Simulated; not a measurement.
# AgPt3: stress in a strained cell

Aim: deform AgPt3 (equal xx and yy strain of -1 %) and compute stress, forces and field gradients with LAPW, PAW and all-electron datasets made for the crystal.

Method: DFT LDA, scalar-relativistic.

## 1. The system as given

The structure is cubic, space group Pm-3m (No. 221). Conventional cell: a = 3.900 Å, b = 3.900 Å, c = 3.900 Å, α = 90.00°, β = 90.00°, γ = 90.00°. Around Ag (site symmetry m-3m) lie 12 Pt at 2.76 Å. Pt (site symmetry 4/mmm) is surrounded by 4 Ag at 2.76 Å and 8 Pt at 2.76 Å.

Coordinates:

```
Ag Pt
1.0
     3.90000    0.00000    0.00000
     0.00000    3.90000    0.00000
     0.00000    0.00000    3.90000
Ag Pt
1 3
Direct
  0.00000 0.00000 0.00000
  0.00000 0.50000 0.50000
  0.50000 0.00000 0.50000
  0.50000 0.50000 0.00000
```

Atoms are numbered in the order of the input: Ag1, Pt2, Pt3, Pt4.

## 2. The deformed structure

Space group Pm-3m before, P4/mmm after.

## 3. Full-potential LAPW

Input file input.yaml:

```yaml
crystal:
  lattice:
    - [3.861, 0.0, 0.0]
    - [0.0, 3.861, 0.0]
    - [0.0, 0.0, 3.9]
  atoms:
    - { symbol: Ag, position: [0.0, 0.0, 0.0] }
    - { symbol: Pt, position: [0.0, 0.5, 0.5] }
    - { symbol: Pt, position: [0.5, 0.0, 0.5] }
    - { symbol: Pt, position: [0.5, 0.5, 0.0] }
kpoints:
  mp_grid: { grid: [9, 9, 9] }
  band_path:
    path:
      - [0.0, 0.0, 0.0]
      - [0.0, 0.5, 0.0]
      - [0.5, 0.5, 0.0]
      - [0.0, 0.0, 0.0]
      - [0.0, 0.0, 0.5]
      - [0.0, 0.5, 0.5]
      - [0.5, 0.5, 0.5]
      - [0.0, 0.0, 0.5]
      - [0.0, 0.5, 0.0]
    npoints: 5
scf:
  occupations: { method: fermi_dirac, width: 0.08 }
hamiltonian:
  xc: lda
  pseudopotentials: { kind: all_electron, lapw: { basis_error: 0.0005 } }
output:
  forces: true
  stress: true
  eigenvalues: true
```

Launch:

```console
dft run input.yaml --threads 1 --pin off --max-ram 4096MiB --backend cpu --events-out ev --progress --plain --runs-dir out
```

The log of the run, cut to the lines that bear on the results:

```text
LAPW: plane waves up to 8.890 Å⁻¹, error target 5.0e-4 eV per atom; small_component_spin mean_spin; Ag in spheres of 1.365 Å, 29 of its electrons in bands, Dirac shells []; Pt in spheres of 1.365 Å, 42 of its electrons in bands, Dirac shells []
[...]
Pseudopotentials: kind: all_electron
Pseudopotential: Ag, LAPW, valence charge 29, Koelling and Harmon's equation, gaussian nucleus
Pseudopotential: Pt, LAPW, valence charge 42, Koelling and Harmon's equation, gaussian nucleus
Functional definition: SPW92
[...]
Crystal: 4 atoms, lattice volume = 58.139 Å³
Basis set: ecut = 301.10103096666427 eV, 707 PW (Γ), exchange–correlation at level 2
Bands: 93, of which v1, the nominal top of the filled ones, is band 78 counted from 1 (77 counted from 0)
Symmetry: 16 space group operations
Space group: P4/mmm (ITA 123), of the structure as read, at distance tolerance 3.9e-5 Å
k-points: 75 of 729
[...]
SCF iter   1: F=—  HF=-1646563.843341 eV  |F-HF|=—  |Δ(HF+E_count)|=         —  Δρ=3.08e-2  dr2=2.93e-1  ethr=1.88e-4  ⟨swp⟩=2.9  Hψ=43188  notcnv=0
[...]
the basis was enlarged: its passes take 1.4 MiB over the memory plan, 1 of 1 planned eigensolver slots
[...]
SCF iter  13: F=-1646562.394520 eV  HF=-1646562.394520 eV  |F-HF|=1.86e-8  |Δ(HF+E_count)|=   1.08e-7  Δρ=3.10e-6  dr2=5.16e-9  ethr=3.55e-11  ⟨swp⟩=2.0  Hψ=20362  notcnv=0
[...]
NSCF: frozen V_eff on 41 k-points
SCF converged after 13 iterations
Free energy (F): -1646562.394520 eV
[...]
E sigma→0 (E₀):  -1646562.360974 eV
Entropy (-TS):   -0.067091 eV (-16.773 meV/atom)
Fermi energy:    27.776730 eV
[...]
--- Forces (eV/Å), atoms counted from 1 ---
  atom   1  Ag    -0.00000000     0.00000000     0.00000000
  atom   2  Pt    -0.00000000     0.00000000     0.00000000
  atom   3  Pt    -0.00000000    -0.00000000    -0.00000000
  atom   4  Pt     0.00000000    -0.00000000    -0.00000000
[...]
--- Stress (GPa, compression-positive) ---
        8.541576      -0.000000      -0.000000
       -0.000000       8.541576      -0.000000
       -0.000000      -0.000000       7.279662
  P = ⅓ Tr σ = 8.1209 GPa (81.209 kbar)
--- Band table (eV; the first three rows and the last of 75) ---
[...]
```

Run time: 2.1 min. Hardware: 1 thread of Intel Xeon 6975P-C (Granite Rapids), shared host; peak memory 1.3 GiB.

This run gives: pressure 8.12 GPa; no gap.

## 4. Frozen-core PAW

Input file input.yaml:

```yaml
crystal:
  lattice:
    - [3.861, 0.0, 0.0]
    - [0.0, 3.861, 0.0]
    - [0.0, 0.0, 3.9]
  atoms:
    - { symbol: Ag, position: [0.0, 0.0, 0.0] }
    - { symbol: Pt, position: [0.0, 0.5, 0.5] }
    - { symbol: Pt, position: [0.5, 0.0, 0.5] }
    - { symbol: Pt, position: [0.5, 0.5, 0.0] }
kpoints:
  mp_grid: { grid: [9, 9, 9] }
scf:
  occupations: { method: fermi_dirac, width: 0.08 }
hamiltonian:
  xc: lda
  pseudopotentials: { kind: paw }
output:
  forces: true
  stress: true
  eigenvalues: true
  efg: { contact_densities: true }
  write_density: true
  write_potential: true
  elf: true
  volumetric_format: npy
```

Launch:

```console
dft run input.yaml --threads 1 --pin off --max-ram 4096MiB --backend cpu --events-out ev --progress --plain --runs-dir out
```

The log of the run:

```text
Ag, Pt: output.efg is read without spin–orbit coupling, which moves field gradients at and beside such atoms by some per cent and up to a factor of two; PAW files take it under magnetization.noncollinear and magnetization.spin_orbit
Engine: dft
Pseudopotentials: kind: paw
Pseudopotential: Ag, paw, valence charge 19, recommended cutoff 420 eV (normal)
Pseudopotential: Pt, paw, valence charge 18, recommended cutoff 420 eV (normal)
[... 1 set-up line as earlier in the session ...]
  exchange = slater_x
  correlation = pw_c
Crystal: 4 atoms, lattice volume = 58.139 Å³
Basis set: ecut = 420 eV, 1157 PW (Γ)
Bands: 44, of which v1, the nominal top of the filled ones, is band 37 counted from 1 (36 counted from 0)
[... 2 set-up lines as earlier in the session ...]
k-points: 75 of 729
Non-local potential: Ag, projectors of the file, l = 0: 3, l = 1: 2, l = 2: 2, l = 3: 1
Non-local potential: Pt, projectors of the file, l = 0: 3, l = 1: 2, l = 2: 2, l = 3: 1
PAW form: soft (Blöchl's): semilocal exchange-correlation on the pseudo side does not see the compensation charge
PAW frozen core: Ag, regenerated for the run's functional, and the local potential with it (the file was generated under x = pbe(κ = 0.804, μ = 0.2195149727645171), c = pbe(β = 0.06672455060314922))
PAW frozen core: Pt, regenerated for the run's functional, and the local potential with it (the file was generated under x = pbe(κ = 0.804, μ = 0.2195149727645171), c = pbe(β = 0.06672455060314922))
PAW one-centre angular grid: Ag, 590 points (default); XC on 64 Gauss nodes
PAW one-centre angular grid: Pt, 590 points (default); XC on 64 Gauss nodes
Initial density: superposition of atomic densities (neutral atoms: chi_scale 0, normalization atom), corrected by the library's trained network
Initial wavefunctions: pseudopotential atomic-orbital guess
Functional: x = slater, c = lda
SCF iter   1: F=—  HF=-44193.030678 eV  |F-HF|=—  |Δ(HF+E_count)|=         —  Δρ=1.01e-2  dr2=4.13e-2  ethr=1.77e-3  ⟨swp⟩=5.9  Hψ=10960  notcnv=0  defer=24
preconditioner: auto → Kerker (q_TF=auto, 2.834 Å⁻¹)  [metal: Δε(μ)=0.008 eV  Ē_g=9.873 eV  σ=0.080 eV  W_gap=0.03  n_scr=26 (ndim 8)  ℏωp=31.2 eV  f_vac=0.000  D(μ)=3.30/eV (n_scr^D=26)]
SCF iter   2: F=—  HF=-44193.024655 eV  |F-HF|=—  |Δ(HF+E_count)|=   6.02e-3  Δρ=4.55e-3  dr2=7.44e-3  ethr=5.65e-5  ⟨swp⟩=2.1  Hψ=4943  notcnv=0  defer=50
SCF iter   3: F=—  HF=-44193.022670 eV  |F-HF|=—  |Δ(HF+E_count)|=   1.99e-3  Δρ=8.68e-4  dr2=2.69e-4  ethr=1.02e-5  ⟨swp⟩=2.0  Hψ=4063  notcnv=0  defer=50
SCF iter   4: F=—  HF=-44193.022605 eV  |F-HF|=—  |Δ(HF+E_count)|=   6.42e-5  Δρ=1.38e-4  dr2=1.30e-5  ethr=3.69e-7  ⟨swp⟩=2.4  Hψ=5228  notcnv=0  defer=50
SCF iter   5: F=—  HF=-44193.022604 eV  |F-HF|=—  |Δ(HF+E_count)|=   1.21e-6  Δρ=3.25e-5  dr2=1.04e-6  ethr=1.78e-8  ⟨swp⟩=2.2  Hψ=5201  notcnv=0  defer=50
SCF iter   6: F=-44193.022604 eV  HF=-44193.022604 eV  |F-HF|=4.86e-8  |Δ(HF+E_count)|=   2.98e-7  Δρ=7.79e-6  dr2=6.17e-8  ethr=1.37e-10  ⟨swp⟩=11.2  Hψ=20754  notcnv=0
SCF 1 converged in 6 iterations: F = -44193.022604 eV  dr2 = 6.17e-8
SCF converged after 6 iterations
Free energy (F): -44193.022604 eV
Harris-Foulkes:  -44193.022604 eV  (|F-HF|=4.86e-8)
Internal energy: -44192.955380 eV  (E = F + TS)
E sigma→0 (E₀):  -44192.988992 eV
Entropy (-TS):   -0.067224 eV (-16.806 meV/atom)
Fermi energy:    23.079952 eV
--- Per-component energies (eV) ---
  E_band       = -522.797503
  E_kinetic    = 2450.953919
  E_local      = -6216.513129  (includes V_loc(G=0)·N_el)
  E_nonlocal   = 707.537247
  E_hartree    = 2490.415506
  E_xc         = -968.869093
  E_vxc        = -1148.077088  (∫ρ·V_xc dr)
  E_paw        = -31303.298134  (= ΣΔE_a)
  E_vpaw       = -1297.532029  (= ΣTr[D̂ρ^β])
  E_aug_tail   = 0.000740  (compensation charges beyond the density's cutoff)
  E_ewald      = -11355.298852
  E_core_change = 2.116416  (= ΣΔE_core)
  E_smearing   = -0.067224  (= −TS)
  E_closure    = -0.000000  (closes the sum)
  Σ components = -44193.022604   (vs F -44193.022604, Δ=0.00e0)
--- Forces (eV/Å), atoms counted from 1 ---
  atom   1  Ag     0.00000000    -0.00000000    -0.00000000
  atom   2  Pt     0.00000000    -0.00000000    -0.00000000
  atom   3  Pt     0.00000000    -0.00000000    -0.00000000
  atom   4  Pt     0.00000000    -0.00000000    -0.00000000
  max |Σ_I F_I| component: 1.55e-28 eV/Å
--- Stress (GPa, compression-positive) ---
        8.525337      -0.000000      -0.000000
       -0.000000       8.525337      -0.000000
       -0.000000      -0.000000       7.265050
  P = ⅓ Tr σ = 8.1052 GPa (81.052 kbar)
--- PAW observables at the nuclei: V_zz in 10²¹ V/m², potentials from the cell's mean, atoms counted from 1 ---
  atom   1  Ag V_zz =    +0.080962   η = 0.0000   by run symmetry: allowed
            electrostatic potential = -7492.488796 V   contact ρ = 944552.322375 e/Å³
  atom   2  Pt V_zz =    +0.642938   η = 0.6444   by run symmetry: allowed
            electrostatic potential = -16128.759007 V   contact ρ = 12038564.941967 e/Å³
  atom   3  Pt V_zz =    +0.642938   η = 0.6444   by run symmetry: allowed
            electrostatic potential = -16128.759007 V   contact ρ = 12038564.941967 e/Å³
  atom   4  Pt V_zz =    +1.239547   η = 0.0000   by run symmetry: allowed
            electrostatic potential = -16128.761783 V   contact ρ = 12038562.051736 e/Å³
--- Band table (eV; the first three rows and the last of 75) ---
  k-point 0: bands = ["-75.3547", "-75.3153", "-75.3137", "-68.6616", "-32.2295", "-32.2295", "-32.2265", "-29.6737", "-29.6737", "-29.6733", "-29.4103", "-29.4095", "-29.4095", "-29.3067", "-29.3028", "-29.3028", "13.0188", "15.8014", "15.8101", "15.9705", "16.2419", "16.2420", "16.2420", "18.8027", "18.9057", "18.9057", "20.5901", "20.6910", "22.4829", "22.4829", "22.5430", "22.6352", "22.6836", "23.4232", "23.8582", "23.8582", "23.9432", "24.8395", "25.0392", "25.0392", "31.8669", "32.0807", "33.4683", "34.4330"]
  k-point 1: bands = ["-75.3537", "-75.3153", "-75.3147", "-68.6616", "-32.2291", "-32.2291", "-32.2260", "-29.6685", "-29.6685", "-29.6635", "-29.4111", "-29.4111", "-29.4107", "-29.3186", "-29.3072", "-29.3072", "13.1833", "15.8761", "15.9208", "16.0788", "16.3050", "16.3422", "16.3422", "18.7114", "18.9775", "18.9775", "20.4753", "20.7184", "22.0272", "22.0272", "22.4462", "22.5340", "22.6341", "23.2701", "23.2732", "23.2732", "23.9436", "24.0700", "25.9851", "25.9851", "31.8928", "32.1522", "33.6935", "34.5411"]
  k-point 2: bands = ["-75.3509", "-75.3174", "-75.3153", "-68.6616", "-32.2282", "-32.2282", "-32.2248", "-29.6545", "-29.6545", "-29.6353", "-29.4157", "-29.4157", "-29.4118", "-29.3523", "-29.3183", "-29.3183", "13.6618", "16.0560", "16.2267", "16.3940", "16.4894", "16.6396", "16.6396", "18.4558", "19.1730", "19.1730", "20.1515", "20.7960", "21.0330", "21.0330", "21.9104", "22.4406", "22.5126", "22.5471", "22.5741", "22.5741", "22.9084", "23.9446", "27.4815", "27.4815", "31.4801", "31.7194", "34.1058", "34.1058"]
  k-point 74: bands = ["-75.3296", "-75.3287", "-75.3249", "-68.6615", "-32.2339", "-32.2335", "-32.2300", "-29.8261", "-29.5897", "-29.5777", "-29.5764", "-29.3787", "-29.3682", "-29.2897", "-29.2890", "-29.2848", "15.5947", "15.6665", "15.6679", "16.2174", "18.3022", "18.3700", "18.6827", "18.8029", "18.8464", "19.2069", "19.2507", "19.3715", "21.3616", "21.6609", "21.6639", "22.1024", "22.2841", "22.3260", "22.7415", "22.7643", "23.4298", "23.5048", "24.0015", "24.0091", "28.8288", "28.8541", "29.3377", "30.6775"]
```

It took 10 s on 1 thread of Intel Xeon 6975P-C (Granite Rapids), shared host; peak memory 0.52 GiB.

In short: pressure 8.11 GPa; no gap; Vzz Ag1 0.08 (η = 0.00), Pt2 0.64 (η = 0.64), Pt4 1.24 (η = 0.00) (10²¹ V/m²).

Density in a lattice plane of the grid's cell (edges 3.86 and 3.90 Å, at 0.000 of the third edge), which holds Ag and Pt.

Values in e/Å³, 12 rows by 12 columns:
```
14.33  9.75  3.31  0.59  0.25  0.18  0.17  0.18  0.25  0.59  3.31  9.75
 4.85  3.24  1.16  0.40  0.28  0.29  0.31  0.29  0.28  0.40  1.16  3.24
 0.72  0.57  0.39  0.34  0.48  0.74  0.91  0.74  0.48  0.34  0.39  0.57
 0.25  0.24  0.29  0.49  1.40  3.30  4.49  3.30  1.40  0.49  0.29  0.24
 0.16  0.18  0.30  0.76  3.36  7.63  9.73  7.63  3.36  0.76  0.30  0.18
 0.14  0.17  0.32  0.96  4.60  9.78 12.02  9.78  4.60  0.96  0.32  0.17
 0.16  0.18  0.30  0.76  3.36  7.63  9.73  7.63  3.36  0.76  0.30  0.18
 0.25  0.24  0.29  0.49  1.40  3.30  4.49  3.30  1.40  0.49  0.29  0.24
 0.72  0.57  0.39  0.34  0.48  0.74  0.91  0.74  0.48  0.34  0.39  0.57
 4.85  3.24  1.16  0.40  0.28  0.29  0.31  0.29  0.28  0.40  1.16  3.24
14.33  9.75  3.31  0.59  0.25  0.18  0.17  0.18  0.25  0.59  3.31  9.75
21.16 14.44  4.99  0.76  0.25  0.16  0.14  0.16  0.25  0.76  4.99 14.44
```
Columns run along the first of these edges and rows up along the second, over one cell in 12 and 12 even steps from the bottom left corner. Atoms in the plane (fractional): Ag at (0.00, 0.00), Pt at (0.50, 0.50).

ELF in the same plane.

Ten even steps from ' ' (0.13) to '@' (0.87):
```
@@%%##**++--..                      ..--++**##%%
####**++==::..                      ..::==++**##
++++++==::..        ..........        ..::==++++
==----::..    ......................    ..::----
......      ....::::::::--::::::::....      ....
          ....::----==++++++==----::....        
        ....::--==++**********++==--::....      
        ....::==++**##########**++==::....      
        ..::--==**##############**==--::..      
        ..::--==**##############**==--::..      
        ..::--==**##############**==--::..      
        ....::==++**##########**++==::....      
        ....::--==++**********++==--::....      
          ....::----==++++++==----::....        
......      ....::::::::--::::::::....      ....
==----::..    ......................    ..::----
++++++==::..        ..........        ..::==++++
####**++==::..                      ..::==++**##
@@%%##**++--..                      ..--++**##%%
@@@@%%**++--..                      ..--++**%%@@
```
Columns run along the first of these edges and rows up along the second, over one cell in 24 and 20 even steps from the bottom left corner. Atoms in the plane (fractional): Ag at (0.00, 0.00), Pt at (0.50, 0.50).

Both are smooth fields of the valence electrons: close to the nuclei they are not physical.

## 5. All-electron PAW on datasets made for the crystal

input.yaml: that of step 4 with these lines changed.

```diff
@@ -16,3 +16,3 @@
   xc: lda
-  pseudopotentials: { kind: paw }
+  pseudopotentials: { kind: all_electron, datasets: crystal }
 output:
@@ -22,5 +22 @@
   efg: { contact_densities: true }
-  write_density: true
-  write_potential: true
-  elf: true
-  volumetric_format: npy
```

Launch:

```console
dft run input.yaml --threads 1 --pin off --max-ram 4096MiB --backend cpu --events-out ev --progress --plain --runs-dir out
```

The log of the run, cut to the lines that bear on the results:

```text
[...]
Ag, Pt: output.efg is read without spin–orbit coupling, which moves field gradients at and beside such atoms by some per cent and up to a factor of two; PAW files take it under magnetization.noncollinear and magnetization.spin_orbit
[...]
[... 1 set-up line as earlier in the session ...]
Pseudopotential: Ag, paw, valence charge 19, recommended cutoff 280 eV (normal), Koelling and Harmon's equation, gaussian nucleus
Pseudopotential: Pt, paw, valence charge 18, recommended cutoff 280 eV (normal), Koelling and Harmon's equation, gaussian nucleus
[... 1 set-up line as earlier in the session ...]
[...]
Crystal: 4 atoms, lattice volume = 58.139 Å³
Basis set: ecut = 280 eV, 619 PW (Γ)
Bands: 44, of which v1, the nominal top of the filled ones, is band 37 counted from 1 (36 counted from 0)
[... 2 set-up lines as earlier in the session ...]
[...]
--- Stress (GPa, compression-positive) ---
        8.544468      -0.000000      -0.000000
       -0.000000       8.544468      -0.000000
       -0.000000      -0.000000       7.282443
  P = ⅓ Tr σ = 8.1238 GPa (81.238 kbar)
--- PAW observables at the nuclei: V_zz in 10²¹ V/m², potentials from the cell's mean, atoms counted from 1 ---
  atom   1  Ag V_zz =    +0.082776   η = 0.0000   by run symmetry: allowed
            electrostatic potential = -7488.333343 V   contact ρ = 944533.207286 e/Å³
  atom   2  Pt V_zz =    +0.622858   η = 0.6995   by run symmetry: allowed
            electrostatic potential = -16122.282121 V   contact ρ = 12031203.959709 e/Å³
  atom   3  Pt V_zz =    +0.622858   η = 0.6995   by run symmetry: allowed
            electrostatic potential = -16122.282122 V   contact ρ = 12031203.959746 e/Å³
  atom   4  Pt V_zz =    +1.235506   η = 0.0000   by run symmetry: allowed
            electrostatic potential = -16122.285972 V   contact ρ = 12031201.127012 e/Å³
--- Band table (eV; the first three rows and the last of 75) ---
[...]
```

Wall time 47 s (1 thread of Intel Xeon 6975P-C (Granite Rapids), shared host); peak memory 1.2 GiB.

Result: pressure 8.12 GPa; no gap; Vzz Ag1 0.08 (η = 0.00), Pt2 0.62 (η = 0.70), Pt4 1.24 (η = 0.00) (10²¹ V/m²).

## 6. Side by side

Stress (GPa, compression positive):

| method | xx | yy | zz | yz | xz | xy |
| --- | --- | --- | --- | --- | --- | --- |
| LAPW | 8.54 | 8.54 | 7.28 | 0.00 | 0.00 | 0.00 |
| PAW | 8.53 | 8.53 | 7.27 | 0.00 | 0.00 | 0.00 |
| crystal datasets | 8.54 | 8.54 | 7.28 | 0.00 | 0.00 | 0.00 |

| method | pressure (GPa) | Vzz Ag1 (10²¹ V/m²) | Vzz Pt2 (10²¹ V/m²) | Vzz Pt4 (10²¹ V/m²) | SCF cycles, by the record's count |
| --- | --- | --- | --- | --- | --- |
| LAPW | 8.12 | – | – | – | 13 |
| PAW | 8.11 | 0.08 | 0.64 | 1.24 | 6 |
| crystal datasets | 8.12 | 0.08 | 0.62 | 1.24 | 12 |

## 7. What came out

| quantity | value |
| --- | --- |
| pressure | LAPW 8.12, PAW 8.11, crystal datasets 8.12 GPa |
| largest shear or deviatoric stress (LAPW) | 0.84 GPa |

**Reading.** The largest part of the stress beyond the pressure is 0.84 GPa in size, in the zz component; the atoms are carried along and not relaxed. No run of the undeformed cell stands beside it, so pressure and stress hold what the given cell had before the change, as far as its symmetry allows. PAW: stress within 0.02 GPa of LAPW. Crystal datasets: stress within 0.01 GPa of LAPW. Spin-orbit coupling is left out, though the cell holds Pt; in elements this heavy it can shift bands and gaps by tenths of an eV.
